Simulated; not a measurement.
**LaAgSb2: from the listed structure to its properties**

The task, for LaAgSb2: find the equilibrium cell.

Method: DFT PBE, scalar-relativistic, plane waves, PAW.

**The experiment to reproduce.**

Tetragonal LaAgSb$_2$ ($P4/nmm$) stacks square nets of Sb, held together by delocalised Sb–Sb bonds, with layers of Ag in tetrahedra of a second kind of Sb, and La lies between them. Single-crystal X-ray diffraction at 240 K gives $a = 4.3941 \pm 0.0018$ Å, $c = 10.868 \pm 0.006$ Å and a cell volume of $209.84 \pm 0.17$ Å$^3$ [2]. Rietveld refinement of powder data gives $a = 4.3915 \pm 0.0001$ Å, $c = 10.8485 \pm 0.0004$ Å and $209.21 \pm 0.01$ Å$^3$ [3], and another powder measurement gives $c = 10.84$ Å [4]. The values of $c$ thus span about 0.03 Å, more than the quoted uncertainties; the powder values of [3] are not corrected for a small mis-calibration of the diffractometer, which may contribute.

The stiffness of this stacking was measured by synchrotron diffraction on powder in silicone oil at room temperature: a Birch–Murnaghan fit with $B_0'$ fixed at 4 gives $B_0 = 67.5 \pm 1.7$ GPa for the tetragonal phase [1]. On compression a monoclinic phase appears beside the tetragonal one, which persists to about 10 GPa [1]. Three of the four most intense Raman lines of a single crystal under ambient conditions lie at 99, 109 and 127 cm$^{-1}$, assigned with the help of calculation to $E_g$, $B_{1g}$ and $A_{1g}$ modes [1]. The $E_g$ line hardens by $2.079 \pm 0.019$ cm$^{-1}$/GPa [1].

On cooling, the lattice develops two charge density waves, the upper one modulated along $a$ and the lower one along $c$ [5]. Resistivity places the upper transition at 209 K [2], 211 K [5] and 212 K [1], and the lower at 183 K [5] and 184 K [1, 2]. Some of these temperatures were read from the derivative of the resistivity and others from the anomaly itself, which may account for the small spread.

Photoemission at 16 K, well below both transitions, puts the La 5p peaks 17.2 and 19.3 eV below the Fermi level, and Sb 4d$_{5/2}$ and 4d$_{3/2}$ at about 31.4 and 32.6 eV [6]. Each Sb 4d peak is split by a further 0.2 eV or so, which the source ascribes most likely to the two Sb sites [6]. Angle-resolved spectra show linear bands crossing on $\Gamma$–M, about 100 meV below the Fermi level [6].

Specific heat above 1 K, where the nuclear part is negligible, gives $\gamma = 1.95 \pm 0.01$ mJ mol$^{-1}$ K$^{-2}$ and a Debye temperature of 260 K [7]. Against the bare band value for the undistorted cell, $\gamma$ is raised by electron–phonon coupling and lowered by the partial charge-density-wave gap.

Superconductivity appears at ambient pressure at 0.27 K in the specific heat and at 0.29 K as a resistive onset [7]. The onset peaks at 0.98 K at 3.2 GPa, the critical pressure of the upper charge density wave, and falls to 75 mK at 7 GPa [7]. This last pressure lies where room-temperature diffraction finds tetragonal and monoclinic phases together, so the value may not belong to the tetragonal phase alone.

Sources

[1] "Lattice dynamics of topological Dirac semimetal LaAgSb$_{2}$ with charge density wave ordering" (2020, arXiv:2008.13248)
[2] "Successive destruction of charge density wave states by pressure in LaAgSb$_2$" (2021, arXiv:2102.04612)
[3] "Effects of physical and chemical pressure on charge density wave transitions in LaAg1-xAuxSb2 single crystals" (2022, arXiv:2211.11873)
[4] "Electronic band structure and surface states in Dirac semimetal LaAgSb$_{2}$" (2022, arXiv:2204.12961)
[5] "Detection of nontrivial topology driven by charge density wave in a semi-Dirac metal" (2023, arXiv:2308.03587)
[6] "Observation of Dirac-like band dispersion in LaAgSb$_2$" (2015, arXiv:1512.04187)
[7] "Observation of superconductivity and its enhancement at the charge density wave critical point in LaAgSb$_2$" (2022, arXiv:2210.07175)

Compared below:

“Successive destruction of charge density wave states by pressure in LaAgSb2”, 2021, arxiv:2102.04612 reports, for a bulk crystal of LaAgSb2 at 240 K: lattice constant a 4.3941 ± 0.0018 Å.

“Effects of physical and chemical pressure on charge density wave transitions in LaAg1-xAuxSb2 single crystals”, 2022, arxiv:2211.11873 reports, for a powder of LaAgSb2: lattice constant c 10.8485 ± 0.0004 Å.

The runs below are set against these values where they give the same quantity.

## (1) The starting structure

The structure is orthorhombic, space group Cmme (No. 67). The conventional cell has a = 5.943 Å, b = 5.993 Å, c = 10.729 Å, α = 90.00°, β = 90.00°, γ = 90.00°. La (site symmetry mm2) has 8 Sb at 3.18 to 3.29 Å and 4 Ag at 3.54 Å as nearest neighbours. Ag (site symmetry 222) is surrounded by 4 Sb at 2.72 Å and 4 Ag at 2.97 to 3.00 Å. Around Sb (site symmetry 222) lie 4 Sb at 2.97 to 3.00 Å and 4 La at 3.29 Å. Around Sb (site symmetry mm2) lie 4 Ag at 2.72 Å.

As a file:

```
CELL_PARAMETERS angstrom
2.97160 -2.99660 0.00000
2.97160 2.99660 0.00000
0.00000 0.00000 10.72910
ATOMIC_POSITIONS crystal
La 0.75000 0.25000 0.23500
La 0.25000 0.75000 0.76500
Ag 0.25000 0.25000 0.50000
Ag 0.75000 0.75000 0.50000
Sb 0.25000 0.25000 0.00000
Sb 0.75000 0.75000 0.00000
Sb 0.75000 0.25000 0.65970
Sb 0.25000 0.75000 0.34030
```

## (2) A first look at the start

The input, input.yaml:

```yaml
crystal:
  lattice:
    - [2.9716, -2.9966, 0.0]
    - [2.9716, 2.9966, 0.0]
    - [0.0, 0.0, 10.7291]
  atoms:
    - { symbol: La, position: [0.75, 0.25, 0.235] }
    - { symbol: La, position: [0.25, 0.75, 0.765] }
    - { symbol: Ag, position: [0.25, 0.25, 0.5] }
    - { symbol: Ag, position: [0.75, 0.75, 0.5] }
    - { symbol: Sb, position: [0.25, 0.25, 0.0] }
    - { symbol: Sb, position: [0.75, 0.75, 0.0] }
    - { symbol: Sb, position: [0.75, 0.25, 0.6597] }
    - { symbol: Sb, position: [0.25, 0.75, 0.3403] }
basis:
  ecutwfc: 420
kpoints:
  mp_grid: { grid: [4, 4, 2] }
hamiltonian:
  xc: pbe
scf:
  occupations: { method: gaussian, width: 0.1 }
output:
  forces: true
  stress: true
  eigenvalues: true
```

Started as:

```bash
dft run input.yaml --threads 4 --pin off --max-ram 10240MiB --backend cpu --events-out ev --progress --plain --runs-dir out
```

Log, shortened:

```text
[...]
SCF converged after 7 iterations
Free energy (F): -53624.349152 eV
[...]
E sigma→0 (E₀):  -53624.347945 eV
Entropy (-TS):   -0.002414 eV (-0.302 meV/atom)
Fermi energy:    13.973038 eV
[...]
--- Forces (eV/Å), atoms counted from 1 ---
  atom   1  La     0.00000000     0.00000000     0.32274823
  atom   2  La     0.00000000     0.00000000    -0.32274823
  atom   3  Ag     0.00000000     0.00000000     0.00000000
  atom   4  Ag     0.00000000     0.00000000     0.00000000
  atom   5  Sb     0.00000000     0.00000000     0.00000000
  atom   6  Sb     0.00000000     0.00000000    -0.00000000
  atom   7  Sb     0.00000000     0.00000000     1.46738197
  atom   8  Sb     0.00000000     0.00000000    -1.46738197
[...]
--- Stress (GPa, compression-positive) ---
       13.342108       0.000000       0.000000
        0.000000      11.948752       0.000000
        0.000000       0.000000       9.729282
  P = ⅓ Tr σ = 11.6734 GPa (116.734 kbar)
--- Band table (eV; the first three rows and the last of 14) ---
[...]
```


The probe gives pressure 11.7 GPa, largest force 1.47 eV/Å, gap on this mesh none (metal). Stress or forces are large, so a loose relaxation on a coarse mesh comes first.

(Continued in part 2 of 3.)

Wall times with 8 atoms in the input: PBE single point, 5.6 s; PBE cell relaxation (2 runs), 31 to 69 s each. They ran on 4 threads of Arm Neoverse V1. The times give a sense of scale, and aren't a controlled comparison. The hosts were shared with other jobs. The program was a development build.
